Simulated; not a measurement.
# CaSnF6: candidate structures, part 4 of 4

Aim: relax 2 candidate structures of CaSnF6 by the same steps and rank them by energy.

DFT PBE, scalar-relativistic, plane waves, PAW. The steps go on from the part before.

### 8 Relaxing cell and atoms (candidate B)

The input, input.yaml:

```yaml
crystal:
  lattice:
    - [0.0, 4.2189248981, 4.2189248981]
    - [4.2189248981, 0.0, 4.2189248981]
    - [4.2189248981, 4.2189248981, 0.0]
  atoms:
    - { symbol: Ca, position: [0.0, 0.0, 0.0] }
    - { symbol: Sn, position: [0.5, 0.5, 0.5] }
    - { symbol: F, position: [0.73394055, 0.73394055, 0.26605945] }
    - { symbol: F, position: [0.73394055, 0.26605945, 0.73394055] }
    - { symbol: F, position: [0.26605945, 0.26605945, 0.73394055] }
    - { symbol: F, position: [0.26605945, 0.73394055, 0.73394055] }
    - { symbol: F, position: [0.73394055, 0.26605945, 0.26605945] }
    - { symbol: F, position: [0.26605945, 0.73394055, 0.26605945] }
basis:
  ecutwfc: 420
kpoints:
  mp_grid: { grid: [6, 6, 6] }
hamiltonian:
  xc: pbe
scf:
  occupations: { method: gaussian, width: 0.02 }
output:
  forces: true
  stress: true
  eigenvalues: true
  write_density: true
  write_potential: true
  elf: true
  volumetric_format: npy
relax:
  adjacent_minimum: "off"
  f_tol: 0.01
  max_steps: 80
  cell: { stress_tol: 0.05 }
```

Run with:

```console
dft run input.yaml --threads 1 --pin off --max-ram 2560MiB --backend cpu --events-out ev --progress --plain --runs-dir out
```

The log of the run:

```text
Warning: RAYON_NUM_THREADS=1 ignored (pool sized by the plan → 1); use --threads N
[... 10 set-up lines as earlier in the session ...]
Crystal: 8 atoms, lattice volume = 150.188 Å³
Basis set: ecut = 420 eV, 2891 PW (Γ), exchange–correlation on 80×80×80 points (8 copies of the dense FFT grid, shifted against one another)
Bands: 41, of which v1, the nominal top of the filled ones, is band 33 counted from 1 (32 counted from 0)
[... 2 set-up lines as earlier in the session ...]
k-points: 16 of 216
[... 10 set-up lines as earlier in the session ...]
SCF iter   1: F=—  HF=-12699.124458 eV  |F-HF|=—  |Δ(HF+E_count)|=         —  Δρ=1.15e-3  dr2=3.06e-3  ethr=1.77e-3  ⟨swp⟩=9.5  Hψ=3404  notcnv=0
preconditioner: auto → Resta (q_TF=auto, 2.379 Å⁻¹)  ε∞=2.7  [insulator: Δε(μ)=5.705 eV  Ē_g=18.691 eV  σ=0.020 eV  W_gap=1.00  n_scr=26 (ndim 8)  ℏωp=24.2 eV  f_vac=0.341  D(μ)=0.00/eV (n_scr^D=0)  ε∞_Penn≈2.7]
SCF iter   2: F=—  HF=-12699.125128 eV  |F-HF|=—  |Δ(HF+E_count)|=   6.70e-4  Δρ=6.80e-4  dr2=5.74e-4  ethr=4.63e-6  ⟨swp⟩=2.3  Hψ=1394  notcnv=0  defer=38
SCF iter   3: F=—  HF=-12699.125035 eV  |F-HF|=—  |Δ(HF+E_count)|=   9.36e-5  Δρ=1.51e-4  dr2=3.73e-5  ethr=8.69e-7  ⟨swp⟩=2.0  Hψ=967  notcnv=0  defer=38
SCF iter   4: F=—  HF=-12699.124904 eV  |F-HF|=—  |Δ(HF+E_count)|=   1.31e-4  Δρ=4.03e-5  dr2=3.06e-6  ethr=5.65e-8  ⟨swp⟩=2.8  Hψ=1268  notcnv=0  defer=38
SCF iter   5: F=—  HF=-12699.124904 eV  |F-HF|=—  |Δ(HF+E_count)|=   4.05e-7  Δρ=3.38e-5  dr2=1.14e-6  ethr=4.63e-9  ⟨swp⟩=2.3  Hψ=1045  notcnv=0  defer=38
SCF iter   6: F=-12699.124903 eV  HF=-12699.124903 eV  |F-HF|=1.04e-7  |Δ(HF+E_count)|=   3.72e-7  Δρ=7.95e-6  dr2=7.98e-8  ethr=1.52e-10  ⟨swp⟩=13.2  Hψ=5236  notcnv=0
SCF 1 converged in 6 iterations: F = -12699.124903 eV  dr2 = 7.98e-8
relax step   1: F+E_penalty+E_count = -12699.12490304 eV  Δ(F+E_penalty+E_count) = +0.000e0 eV  max|allowed force component| = 2.720e-1 eV/Å  Δτ_max = 0.0000 Å  P = +2.449 GPa  Ω = 150.188 Å³  (6 SCF iters, dr2 threshold 1.00e-7 eV, accepted)
Crystal: 8 atoms, lattice volume = 153.755 Å³
Basis set: ecut = 420 eV, 2975 PW (Γ), exchange–correlation on 80×80×80 points (8 copies of the dense FFT grid, shifted against one another)
[... 2 set-up lines as earlier in the session ...]
iter 1 solved again at ethr=1.33e-5 eV; its pass at ethr=3.10e-3 eV (dr2=8.76e-3 eV) is discarded
SCF iter   1: F=—  HF=-12699.150024 eV  |F-HF|=—  |Δ(HF+E_count)|=         —  Δρ=2.06e-3  dr2=8.38e-3  ethr=1.33e-5  ⟨swp⟩=2.9  Hψ=3248  notcnv=0
preconditioner: auto → Resta (q_TF=auto, 2.370 Å⁻¹)  ε∞=2.7  [insulator: Δε(μ)=5.509 eV  Ē_g=18.530 eV  σ=0.020 eV  W_gap=1.00  n_scr=26 (ndim 8)  ℏωp=24.0 eV  f_vac=0.352  D(μ)=0.00/eV (n_scr^D=0)  ε∞_Penn≈2.7]
SCF iter   2: F=—  HF=-12699.146836 eV  |F-HF|=—  |Δ(HF+E_count)|=   3.19e-3  Δρ=8.83e-4  dr2=2.41e-3  ethr=1.27e-5  ⟨swp⟩=2.6  Hψ=1210  notcnv=0
SCF iter   3: F=—  HF=-12699.145663 eV  |F-HF|=—  |Δ(HF+E_count)|=   1.17e-3  Δρ=5.06e-4  dr2=3.75e-4  ethr=3.65e-6  ⟨swp⟩=2.9  Hψ=1216  notcnv=0
SCF iter   4: F=—  HF=-12699.145395 eV  |F-HF|=—  |Δ(HF+E_count)|=   2.68e-4  Δρ=1.88e-4  dr2=4.39e-5  ethr=5.68e-7  ⟨swp⟩=2.0  Hψ=1128  notcnv=0  defer=1
SCF iter   5: F=—  HF=-12699.145370 eV  |F-HF|=—  |Δ(HF+E_count)|=   2.46e-5  Δρ=3.54e-5  dr2=2.93e-6  ethr=6.65e-8  ⟨swp⟩=3.0  Hψ=1300  notcnv=0  defer=1
SCF iter   6: F=-12699.145366 eV  HF=-12699.145366 eV  |F-HF|=4.43e-7  |Δ(HF+E_count)|=   4.22e-6  Δρ=7.94e-6  dr2=1.34e-7  ethr=1.21e-9  ⟨swp⟩=13.1  Hψ=5098  notcnv=0
SCF 2 converged in 6 iterations: F = -12699.145366 eV  dr2 = 1.34e-7
relax step   2: F+E_penalty+E_count = -12699.14536562 eV  Δ(F+E_penalty+E_count) = -2.046e-2 eV  max|allowed force component| = 2.940e-2 eV/Å  Δτ_max = 0.0013 Å  P = +0.354 GPa  Ω = 153.755 Å³  energy of the carried Pulay correction = -1.143e-2 eV  (6 SCF iters, dr2 threshold 8.00e-7 eV, accepted)
Crystal: 8 atoms, lattice volume = 154.435 Å³
iter 1 solved again at ethr=5.81e-7 eV; its pass at ethr=3.10e-3 eV (dr2=3.84e-4 eV) is discarded
SCF iter   1: F=—  HF=-12699.144230 eV  |F-HF|=—  |Δ(HF+E_count)|=         —  Δρ=3.44e-4  dr2=2.88e-4  ethr=5.81e-7  ⟨swp⟩=2.4  Hψ=3142  notcnv=0
preconditioner: auto → Resta (q_TF=auto, 2.368 Å⁻¹)  ε∞=2.7  [insulator: Δε(μ)=5.464 eV  Ē_g=18.491 eV  σ=0.020 eV  W_gap=1.00  n_scr=26 (ndim 8)  ℏωp=23.9 eV  f_vac=0.349  D(μ)=0.00/eV (n_scr^D=0)  ε∞_Penn≈2.7]
SCF iter   2: F=—  HF=-12699.144006 eV  |F-HF|=—  |Δ(HF+E_count)|=   2.25e-4  Δρ=1.63e-4  dr2=8.68e-5  ethr=4.36e-7  ⟨swp⟩=2.4  Hψ=949  notcnv=0
SCF iter   3: F=—  HF=-12699.143960 eV  |F-HF|=—  |Δ(HF+E_count)|=   4.61e-5  Δρ=5.06e-5  dr2=5.94e-6  ethr=1.31e-7  ⟨swp⟩=2.8  Hψ=1292  notcnv=0
SCF iter   4: F=—  HF=-12699.143957 eV  |F-HF|=—  |Δ(HF+E_count)|=   2.95e-6  Δρ=4.37e-5  dr2=1.71e-6  ethr=9.00e-9  ⟨swp⟩=2.0  Hψ=1167  notcnv=0
SCF iter   5: F=-12699.143956 eV  HF=-12699.143956 eV  |F-HF|=1.73e-7  |Δ(HF+E_count)|=   6.72e-7  Δρ=6.60e-6  dr2=1.01e-7  ethr=4.75e-10  ⟨swp⟩=9.0  Hψ=4926  notcnv=0
SCF 3 converged in 5 iterations: F = -12699.143956 eV  dr2 = 1.01e-7
relax step   3: F+E_penalty+E_count = -12699.14395582 eV  Δ(F+E_penalty+E_count) = +1.410e-3 eV  max|allowed force component| = 1.175e-3 eV/Å  Δτ_max = 0.0004 Å  P = +0.012 GPa  Ω = 154.435 Å³  energy of the carried Pulay correction = -1.358e-2 eV  (5 SCF iters, dr2 threshold 3.14e-7 eV, accepted)
[... 11 lines left out ...]
relax step   4: F+E_penalty+E_count = -12699.16006639 eV  Δ(F+E_penalty+E_count) = -1.611e-2 eV  max|allowed force component| = 1.017e-3 eV/Å  Δτ_max = 0.0000 Å  P = +0.212 GPa  Ω = 154.435 Å³  stress off target by 2.12e-1 GPa  SCF on the basis re-selected at this cell (its energy is not comparable with the rows above)  (6 SCF iters)
[... 10 lines left out ...]
relax step   5: F+E_penalty+E_count = -12699.15880618 eV  Δ(F+E_penalty+E_count) = +1.260e-3 eV  max|allowed force component| = 4.908e-4 eV/Å  Δτ_max = 0.0011 Å  P = +0.019 GPa  Ω = 154.943 Å³  energy of the carried Pulay correction = -1.625e-3 eV  (5 SCF iters, dr2 threshold 1.12e-7 eV, accepted)
iter 1 solved again at ethr=8.34e-8 eV; its pass at ethr=3.10e-3 eV (dr2=5.50e-5 eV) is discarded
SCF iter   1: F=—  HF=-12699.160536 eV  |F-HF|=—  |Δ(HF+E_count)|=         —  Δρ=5.25e-5  dr2=4.42e-7  ethr=8.34e-8  ⟨swp⟩=3.9  Hψ=5452  notcnv=0
preconditioner: auto → Resta (q_TF=auto, 2.367 Å⁻¹)  ε∞=2.7  [insulator: Δε(μ)=5.444 eV  Ē_g=18.464 eV  σ=0.020 eV  W_gap=1.00  n_scr=26 (ndim 8)  ℏωp=23.9 eV  f_vac=0.347  D(μ)=0.00/eV (n_scr^D=0)  ε∞_Penn≈2.7]
SCF iter   2: F=—  HF=-12699.160704 eV  |F-HF|=—  |Δ(HF+E_count)|=   1.68e-4  Δρ=2.38e-5  dr2=1.01e-7  ethr=6.70e-10  ⟨swp⟩=2.2  Hψ=1289  notcnv=0
SCF iter   3: F=—  HF=-12699.160721 eV  |F-HF|=—  |Δ(HF+E_count)|=   1.76e-5  Δρ=7.76e-6  dr2=1.34e-8  ethr=1.52e-10  ⟨swp⟩=2.6  Hψ=1250  notcnv=0
SCF iter   4: F=—  HF=-12699.160724 eV  |F-HF|=—  |Δ(HF+E_count)|=   2.76e-6  Δρ=5.79e-7  dr2=9.03e-10  ethr=2.03e-11  ⟨swp⟩=2.0  Hψ=1136  notcnv=0
SCF iter   5: F=—  HF=-12699.160724 eV  |F-HF|=—  |Δ(HF+E_count)|=  9.86e-10  Δρ=3.07e-7  dr2=1.11e-10  ethr=1.37e-12  ⟨swp⟩=2.2  Hψ=1020  notcnv=0
SCF iter   6: F=-12699.160724 eV  HF=-12699.160724 eV  |F-HF|=1.82e-12  |Δ(HF+E_count)|=  5.24e-10  Δρ=7.43e-8  dr2=3.01e-12  ethr=1.00e-12  ⟨swp⟩=6.3  Hψ=3090  notcnv=0
SCF 6 converged in 6 iterations: F = -12699.160724 eV  dr2 = 3.01e-12
relax step   6: F+E_penalty+E_count = -12699.16072391 eV  Δ(F+E_penalty+E_count) = -1.918e-3 eV  max|allowed force component| = 4.689e-4 eV/Å  Δτ_max = 0.0000 Å  P = +0.029 GPa  Ω = 154.943 Å³  stress off target by 2.90e-2 GPa  SCF on the basis re-selected at this cell (its energy is not comparable with the rows above)  (6 SCF iters)
basis re-selected at this cell: Δ(F+E_penalty+E_count) = -1.918e-3 eV, ΔP = +0.010 GPa vs the last step (what re-selecting the basis moved, of the pressure what is left beyond the Pulay correction that the steps carried, after the strain that the cell walked since its last selection, with what the two solves' SCF thresholds leave and, on support functions, any second-order correction that the steps lacked; it is no measure of the basis error at this ecutwfc). This SCF's stress stands 2.90e-2 GPa from its target on what of the cell is left free (relax.cell.stress_tol is 5.00e-2 GPa) and its largest allowed force component is 4.69e-4 eV/Å (relax.f_tol is 1.00e-2 eV/Å): within both
WARN: The input density's exchange-correlation potential varies sharply where the density is thin. Do not read a vacuum level from v_tot or v_xc, or from such a field of the output density. On a cell that repeats whose density bears no net charge and no dipole along the vacuum's axis use v_es (v_loc + v_h of the components); under efield.dipole_correction with no amplitude use v_es + v_field, which holds any external_charges[].barrier, or the levels of the report's work_function block, which leave it out; under a non-zero efield.amplitude the vacuum is tilted and has no level; on a cell that repeats and bears such a dipole with no correction it is tilted too, and efield.dipole_correction with no amplitude gives each side of its ramp a level where efield: is served; in a cell that repeats whose density bears a net charge (total_charge, or a fill off its count) it is curved and has none; of a slab under crystal.periodic whose density bears no net charge use v_es, which has a level on each side, short of where the two are joined; of another it falls or rises all the way out and has none; of a slab beside external_charges read slab_vacuum_level instead, which it has where they leave it neutral. The grid or the basis barely resolves most such structure, and the values can differ between equally converged runs; as a rule a tighter scf.convergence.dr2_threshold does not remove it. Where the density itself ripples (under the LDA too) a higher basis.ecutwfc lessens it. The files hold the spikes' plane waves up to the density's cutoff. Files: v_tot and the like, and their columns of v_z.tsv (output.write_potential); v_xc and the like, and their columns of v_comp_z.tsv (output.write_potential_components); where files of the output density stand in their place, no point of their own thin density is over the threshold below, and this is of outcome.potential() and, of a run that writes arrays (npy), the arrays of these names. Measured: with its Gaussian average of σ = 0.25 Å subtracted twice, the exchange-correlation potential is over 0.1 eV at 280 of the grid points where the equally averaged density (valence and model cores) is under 1e-3 e/Å³, and 0.962 eV at the most among them, at an averaged density of 7.9e-4 e/Å³. See output.write_potential in the manual, Limitations
SCF converged after 6 iterations
Free energy (F): -12699.160724 eV
Harris-Foulkes:  -12699.160724 eV  (|F-HF|=1.82e-12)
Internal energy: -12699.160724 eV  (E = F + TS)
E sigma→0 (E₀):  -12699.160724 eV
Fermi energy:    1.465223 eV
--- Per-component energies (eV) ---
  E_band       = -723.395485
  E_kinetic    = 1703.813504
  E_local      = -7273.341332  (includes V_loc(G=0)·N_el)
  E_nonlocal   = 475.267258
  E_hartree    = 3042.297627
  E_xc         = -993.692077
  E_vxc        = -875.463623  (∫ρ·V_xc dr)
  E_paw        = -6212.260595  (= ΣΔE_a)
  E_vpaw       = -838.278997  (= ΣTr[D̂ρ^β])
  E_aug_tail   = 0.012468  (compensation charges beyond the density's cutoff)
  E_ewald      = -3441.257576
  E_smearing   = -0.000000  (= −TS)
  E_closure    = 0.000000  (closes the sum)
  Σ components = -12699.160724   (vs F -12699.160724, Δ=0.00e0)
--- Forces (eV/Å), atoms counted from 1 ---
  atom   1  Ca     0.00000000    -0.00000000     0.00000000
  atom   2  Sn     0.00000000    -0.00000000    -0.00000000
  atom   3  F      0.00000000    -0.00000000    -0.00046886
  atom   4  F     -0.00000000    -0.00046886    -0.00000000
  atom   5  F     -0.00000000     0.00000000     0.00046886
  atom   6  F     -0.00046886    -0.00000000    -0.00000000
  atom   7  F      0.00046886     0.00000000     0.00000000
  atom   8  F      0.00000000     0.00046886     0.00000000
  max |Σ_I F_I| component: 3.02e-19 eV/Å
--- Stress (GPa, compression-positive) ---
        0.029033      -0.000000      -0.000000
       -0.000000       0.029033      -0.000000
       -0.000000      -0.000000       0.029033
  P = ⅓ Tr σ = 0.0290 GPa (0.290 kbar)
--- Band table (eV; the first three rows and the last of 16) ---
  k-point 0: bands = ["-37.1632", "-21.8820", "-21.8820", "-21.5173", "-21.1980", "-21.1980", "-21.1980", "-19.4555", "-19.4555", "-19.4555", "-18.4137", "-18.4137", "-17.9860", "-17.9860", "-17.9860", "-6.6010", "-3.9706", "-3.9706", "-3.9706", "-2.6561", "-2.6561", "-2.6561", "-2.5557", "-2.5557", "-1.8410", "-1.8410", "-1.8410", "-1.7473", "-1.7473", "-1.7473", "-1.2571", "-1.2571", "-1.2571", "4.1875", "8.2075", "8.3353", "8.3353", "8.3353", "9.9986", "9.9986", "10.2162"]
  k-point 1: bands = ["-37.1632", "-21.9051", "-21.9051", "-21.5494", "-21.1580", "-21.1533", "-21.1533", "-19.4555", "-19.4555", "-19.4555", "-18.5510", "-18.5510", "-17.9987", "-17.8667", "-17.8667", "-6.5288", "-4.0498", "-4.0246", "-4.0246", "-2.6256", "-2.6066", "-2.6066", "-2.4821", "-2.4821", "-1.9410", "-1.8569", "-1.8569", "-1.7706", "-1.7706", "-1.7233", "-1.2993", "-1.2993", "-1.2838", "4.3978", "8.1576", "8.2974", "8.3459", "8.3459", "9.6150", "9.6150", "9.9642"]
  k-point 2: bands = ["-37.1632", "-21.9453", "-21.9453", "-21.5990", "-21.0922", "-21.0670", "-21.0670", "-19.4555", "-19.4554", "-19.4554", "-18.7427", "-18.7427", "-18.0243", "-17.7138", "-17.7138", "-6.3677", "-4.2257", "-4.1218", "-4.1218", "-2.5360", "-2.4760", "-2.4760", "-2.3254", "-2.3254", "-2.1573", "-1.9919", "-1.9919", "-1.7569", "-1.7569", "-1.6638", "-1.3897", "-1.3897", "-1.3478", "4.8667", "7.9888", "8.2433", "8.3653", "8.3653", "9.3016", "9.3016", "9.4289"]
  k-point 15: bands = ["-37.1632", "-21.9283", "-21.8936", "-21.5140", "-21.2057", "-21.2035", "-21.0753", "-19.4555", "-19.4554", "-19.4553", "-18.6594", "-18.4275", "-17.9837", "-17.9827", "-17.7910", "-6.4487", "-4.1423", "-3.8808", "-3.8512", "-2.6923", "-2.6011", "-2.3969", "-2.3810", "-2.1149", "-2.0362", "-2.0090", "-1.9858", "-1.8687", "-1.8282", "-1.8212", "-1.7090", "-1.5263", "-1.3318", "4.8830", "8.2248", "8.3279", "8.4474", "8.6493", "8.9904", "9.1896", "10.0997"]
--- Relaxed structure (4 steps of the walk, 4 accepted, 2 SCFs on fresh bases) ---
  F+E_penalty+E_count = -12699.16072391 eV   max|allowed force component| = 4.689e-4 eV/Å   (the final SCF, on the basis selected at the relaxed cell)
  cell:  # Å, volume = 154.9435 Å³
    - [-1.7515341363078591e-34, 4.262991323350279, 4.262991323350279]
    - [4.262991323350279, -2.85818524970237e-34, 4.262991323350279]
    - [4.262991323350279, 4.262991323350279, 3.5826834606297104e-35]
  atoms:
    - { symbol: Ca, position: [-1.2849270829326362e-20, -9.636953121994936e-21, 8.030794268328938e-21] }
    - { symbol: Sn, position: [0.5, 0.5, 0.5] }
    - { symbol: F, position: [0.7339180991034914, 0.7339180991034914, 0.2660819008965086] }
    - { symbol: F, position: [0.7339180991034914, 0.2660819008965086, 0.7339180991034913] }
    - { symbol: F, position: [0.2660819008965087, 0.2660819008965087, 0.7339180991034913] }
    - { symbol: F, position: [0.2660819008965086, 0.7339180991034914, 0.7339180991034913] }
    - { symbol: F, position: [0.7339180991034913, 0.2660819008965087, 0.26608190089650874] }
    - { symbol: F, position: [0.2660819008965087, 0.7339180991034913, 0.26608190089650874] }
```

Run time: 36 s. Hardware: 1 thread of Oxide Virtual Turin-like (Zen 5), shared host; peak memory 0.49 GiB.

Step by step:

```csv
step,energy from step 1 (eV/cell),largest force component (eV/Å),pressure (GPa),volume (Å³)
1,0.0000,0.2720,2.45,150.19
2,-0.0205,0.0294,0.35,153.75
3,-0.0191,0.0012,0.01,154.43
4,-0.0352,0.0010,0.21,154.43
5,-0.0339,0.0005,0.02,154.94
6,-0.0358,0.0005,0.03,154.94
```

Step 1 is the start. Steps 4, 6 each repeat the geometry before them on a plane-wave basis chosen anew, so the energy can jump there without any move.

Lengths and angles in the start's conventional setting:

|  | before | after | change |
| --- | --- | --- | --- |
| a (Å) | 8.438 | 8.526 | +1.0 % |
| b (Å) | 8.438 | 8.526 | +1.0 % |
| c (Å) | 8.438 | 8.526 | +1.0 % |
| volume (Å³/atom) | 18.77 | 19.37 | +3.2 % |
| shortest distance (Å) | 1.974 | 1.994 | +1.0 % |
| space group (0.01 Å) | Fm-3m | Fm-3m | same |

Forces and stress were held to the start's 48 operations: a distortion of lower symmetry was not tested.

The maps below are laid out on this run's own conventional cell (a, b, c = 8.526, 8.526, 8.526 Å).

Density in a lattice plane of the grid's cell (edges 8.53 and 8.53 Å, at 0.000 of the third edge), which holds Ca and Sn and F.

Values in e/Å³, 12 rows by 12 columns:
```
 1.81  0.37  0.16  1.16  0.46  0.45  2.14  0.45  0.46  1.16  0.16  0.37
 0.62  0.16  0.02  0.03  0.04  0.46  2.78  0.46  0.04  0.03  0.02  0.16
12.70  1.16  0.03  0.01  0.03  1.16 12.70  1.16  0.03  0.01  0.03  1.16
 2.78  0.46  0.04  0.03  0.02  0.16  0.62  0.16  0.02  0.03  0.04  0.46
 2.14  0.45  0.46  1.16  0.16  0.37  1.81  0.37  0.16  1.16  0.46  0.45
15.60  2.14  2.78 12.70  0.62  1.81  6.90  1.81  0.62 12.70  2.78  2.14
 2.14  0.45  0.46  1.16  0.16  0.37  1.81  0.37  0.16  1.16  0.46  0.45
 2.78  0.46  0.04  0.03  0.02  0.16  0.62  0.16  0.02  0.03  0.04  0.46
12.70  1.16  0.03  0.01  0.03  1.16 12.70  1.16  0.03  0.01  0.03  1.16
 0.62  0.16  0.02  0.03  0.04  0.46  2.78  0.46  0.04  0.03  0.02  0.16
 1.81  0.37  0.16  1.16  0.46  0.45  2.14  0.45  0.46  1.16  0.16  0.37
 6.90  1.81  0.62 12.70  2.78  2.14 15.60  2.14  2.78 12.70  0.62  1.81
```
Columns run along the first of these edges and rows up along the second, over one cell in 12 and 12 even steps from the bottom left corner. Atoms in the plane (fractional): Ca at (0.00, 0.00), Ca at (0.50, 0.50), Sn at (0.00, 0.50), Sn at (0.50, 0.00), F at (0.00, 0.73), F at (0.50, 0.23), F at (0.00, 0.27), F at (0.50, 0.77), F at (0.23, 0.50), F at (0.73, 0.00), F at (0.27, 0.00), F at (0.77, 0.50).

ELF in the same plane.

Ten even steps from ' ' (0.00) to '@' (0.86):
```
@@@@%%..==@@@@@@%%::::      ::::%%@@@@@@==..##@@
**++::  ::**%%##==....::..::....==##%%**::  ::++
::::..    ..::..    ==**##**==    ..::..    ..::
@@@@##--          ==%%%%**%%%%==          --##@@
++%%@@++..      ..++@@%%++%%@@++..      ..++@@%%
**%%%%==          --##@@@@@@##--          ==%%%%
##**==    ..::..    ..::::::..    ..::..    ==**
..::....==##%%**::  ::++**++::  ::**%%##==....::
    ::::%%@@@@@@==..%%@@@@@@##..==@@@@@@%%::::  
    ..--%%**++@@++..@@@@%%@@@@..++@@++**%%--..  
    ::::%%@@@@@@==..##@@@@@@%%..==@@@@@@%%::::  
..::....==##%%**::  ::++**++::  ::**%%##==....::
##**==    ..::..    ..::::::..    ..::..    ==**
**%%%%==          --##@@@@@@##--          ==%%%%
++%%@@++..      ..++@@%%++%%@@++..      ..++@@%%
@@@@##--          ==%%%%**%%%%==          --##@@
::::..    ..::..    ==**##**==    ..::..    ..::
**++::  ::**%%##==....::..::....==##%%**::  ::++
@@@@##..==@@@@@@%%::::      ::::%%@@@@@@==..%%@@
%%@@@@..++@@++**%%--..      ..--%%**++@@++..@@@@
```
Columns run along the first of these edges and rows up along the second, over one cell in 24 and 20 even steps from the bottom left corner. Atoms in the plane (fractional): Ca at (0.00, 0.00), Ca at (0.50, 0.50), Sn at (0.00, 0.50), Sn at (0.50, 0.00), F at (0.00, 0.73), F at (0.50, 0.23), F at (0.00, 0.27), F at (0.50, 0.77), F at (0.23, 0.50), F at (0.73, 0.00), F at (0.27, 0.00), F at (0.77, 0.50).

Both are smooth fields of the valence electrons: close to the nuclei they are not physical.

The highest ELF values outside the cores: 0.83 in the shell around F, 0.6 Å from F; 0.83 beside F, off the lines to its neighbours, 0.6 Å from F.

### 9 What came out

What follows sums up all 4 parts.

Formation energies count from the elements, computed with the same settings in runs not shown here.

| candidate | start | space group at the end | atoms | volume (Å³/atom) | energy above the lowest (meV/atom) | gap on the mesh (eV) | formation energy (eV/atom) |
| --- | --- | --- | --- | --- | --- | --- | --- |
| B | structure listed in a database for this formula (Fm-3m, No. 225) | Fm-3m | 8 | 19.37 | 0.0 | 5.44 | -3.066 |
| A | structure listed in a database for this formula (R-3, No. 148) | R-3 | 8 | 18.99 | 0.1 | 5.46 | -3.066 |

**Reading.** B and A end within 0.1 meV/atom of each other, too close to rank at this accuracy. The ranking holds among these candidates alone. With -3.07 eV/atom the lowest lies under the elements, which doesn't yet make it stable against other compounds of them.

The gaps are Kohn-Sham values of a semilocal functional, not quasiparticle or optical gaps. Such gaps usually fall short of the measured ones. Spin-orbit coupling is left out, though the cell holds Sn; it can move the gap.
